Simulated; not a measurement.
# GeAsH₃ (triplet): inputs that go wrong at a displaced geometry (v2)

2 inputs are run for GeAsH₃ (triplet) as typed; the log has to tell whether the result can be used and what must change.

Computed with an electronic-structure code, Gaussian basis. Level: the settings change from run to run.

27 further runs of the same task are left out: 17 that didn't finish, 10 set aside as unsound or not needed.

### 1 The geometry

The geometry is a PBE0/def2-TZVP stationary point (not a proven minimum) with its atoms shifted at random (size 0.100 Å). No spin-orbit coupling is included. 

5 atoms, charge 0, spin multiplicity 3.

Atoms are counted from 1 here; the program's logs count them from 0.

Bond lengths: Ge1–As2 2.252 Å, Ge1–H3 1.551 Å, Ge1–H4 1.598 Å, Ge1–H5 1.691 Å. Angles: As2–Ge1–H3 113.4°, As2–Ge1–H4 109.6°, As2–Ge1–H5 112.7°, H3–Ge1–H4 108.8°, H3–Ge1–H5 107.1°, H4–Ge1–H5 104.9°.

### 2 Attempt 1

The input, in.yaml:

```yaml
crystal:
  periodic: [false, false, false]
  atoms:
    - {symbol: Ge, position_ang: [-1.108563, -0.011049, -0.003272]}
    - {symbol: As, position_ang: [1.143763, 0.014022, 0.004023]}
    - {symbol: H, position_ang: [-1.739656, 1.405611, 0.003041]}
    - {symbol: H, position_ang: [-1.639350, -0.817921, 1.269234]}
    - {symbol: H, position_ang: [-1.746881, -0.833703, -1.335464]}
basis:
  gaussian: {orbitals: cc-pVDZ}
magnetization: {spin_polarized: false, initial_magnetization: 2}
correlation: {active_space: {ras: {orbitals: [5, 2, 34], electrons: 9, max_holes: 2, max_particles: 2}, fixed_orbitals: true}}
scf: {lower_state_search: off}
```

On the command line:

```bash
> dft run in.yaml --threads 1 --pin off --events-out ev --progress --plain --max-ram 2393MiB
```

What it wrote:

```text
Functional definition: HF
  name "HF"
  cite "Fock, Z. Phys. 61, 126 (1930) doi:10.1007/BF01340294"
  parent pbe
  exchange = exact_x
  correlation = 0
these checks for a lower state are left out or cut short: stability, starts, cluster_reference, orbital_swaps, neighbouring_geometries, increment
784 factors; integrals over basis functions are off by at most 9.8e-4 eV
mean field evaluation 1: about -117313.4923 eV, gradient 9.5e0 eV
mean field evaluation 2: about -117313.4950 eV, gradient 9.5e0 eV
mean field evaluation 4: about -117314.3809 eV, gradient 8.3e-1 eV
mean field evaluation 8: about -117314.3846 eV, gradient 2.3e-4 eV
mean field -117314.38455322 eV, -4311.2241137851 hartree, gradient 1.4e-6 eV, S^2 2.000000; 0 other end points of the search recorded, 0 dependent functions left out
reference -117314.38455322 eV, -4311.2241137851 hartree; 35, 33 occupied and 34, 36 virtual orbitals, 784 factors
Error: 9 electrons in 41 orbitals form no window around the highest filled level of the reference
```

Wall time 3.8 s (1 thread of Intel Xeon at 2.50GHz, shared host).

Diagnosis: The run stopped with an error. The electron count of the restricted space is wrong. Cure: count the correlated electrons again.

### 3 Attempt 2

The input, in.yaml:

```yaml
crystal:
  periodic: [false, false, false]
  atoms:
    - {symbol: Ge, position_ang: [1.193763, 0.314022, 0.304023]}
    - {symbol: As, position_ang: [1.143763, 0.014022, 0.004023]}
    - {symbol: H, position_ang: [-1.739656, 1.405611, 0.003041]}
    - {symbol: H, position_ang: [-1.639350, -0.817921, 1.269234]}
    - {symbol: H, position_ang: [-1.746881, -0.833703, -1.335464]}
basis:
  gaussian: {orbitals: STO-3G}
magnetization: {spin_polarized: false, initial_magnetization: 2}
correlation: {method: fic_mrcisd_q_relaxed, electrons: valence, active_space: {window: {electrons: 6, orbitals: 4}}}
```

Same command.

What it wrote, cut to the lines that bear on the results:

```text
Functional definition: HF
  name "HF"
  cite "Fock, Z. Phys. 61, 126 (1930) doi:10.1007/BF01340294"
  parent pbe
[...]
427 factors; integrals over basis functions are off by at most 3.3e-5 eV
[...]
a density is far from that of the atoms, so the factors are made again for it
488 factors; integrals over basis functions are off by at most 1.6e-5 eV
[...]
mean field -112808.45723797 eV, -4145.6343391768 hartree, gradient 5.7e-7 eV, S^2 2.000000; 4 other end points of the search recorded, 0 dependent functions left out
reference -112808.45723797 eV, -4145.6343391768 hartree; 35, 33 occupied and 4, 6 virtual orbitals, 488 factors
state -112808.45724229 eV, -4145.6343393354 hartree
contracted CI cycle   1: correlation 0.00000000 eV, 0.0000000000 hartree, residual 1.33e1 eV
contracted CI cycle   2: correlation -1.96035286 eV, -0.0720416387 hartree, residual 4.04e0 eV
contracted CI cycle   3: correlation -2.60364134 eV, -0.0956820544 hartree, residual 3.70e0 eV
[...]
contracted CI cycle  25: correlation -3.47088291 eV, -0.1275525942 hartree, residual 1.36e-3 eV
contracted CI cycle  26: correlation -3.47088294 eV, -0.1275525955 hartree, residual 7.97e-4 eV
contracted CI cycle  27: correlation -3.47088296 eV, -0.1275525962 hartree, residual 6.07e-4 eV
contracted CI cycle  28: correlation -3.47088298 eV, -0.1275525967 hartree, residual 6.59e-4 eV
contracted CI cycle  29: correlation -3.47088299 eV, -0.1275525973 hartree, residual 6.44e-4 eV
contracted CI cycle  30: correlation -3.47088300 eV, -0.1275525978 hartree, residual 4.75e-4 eV
state -112807.95231306 eV, -4145.6157835287 hartree; corrected -112814.70733398 eV, -4145.8640259687 hartree
state -112807.95231306 eV, -4145.6157835287 hartree; corrected -112814.70733398 eV, -4145.8640259687 hartree
WARN: 2 active orbitals are nearly empty or full. The corrections depend on them more than the energy does, and are more stable in an active space without them
WARN: the results are in doubt because another end's mean lies 0.505 eV lower, and its corrected mean 1.174 eV higher
Total energy: -112814.70733398 eV, -4145.8640259687 hartree
In doubt: another end's mean lies 0.505 eV lower, and its corrected mean 1.174 eV higher
```

It took 68 s on 1 thread of Intel Xeon at 2.50GHz, shared host.

What is wrong: The run converged, which proves nothing about the input. One atom lies on top of another. The shortest distance is 0.43 Å, against 1.55 Å in the geometry of step 1. Its energy belongs to another geometry. Cure: restore its position.

### 4 How the runs ended

```csv
attempt,level,ended,cause,time
1,CISD/cc-pVDZ,stopped by an error,the electron count of the restricted space is wrong,3.8 s
2,"MRCISD+Q(relaxed)(6,4)/STO-3G",converged,one atom lies on top of another,68 s
```

1 stopped by an error, 1 converged. The input that converges on a wrong geometry or spin is the dangerous one: no error points at it, so geometry and ⟨S²⟩ have to be checked.
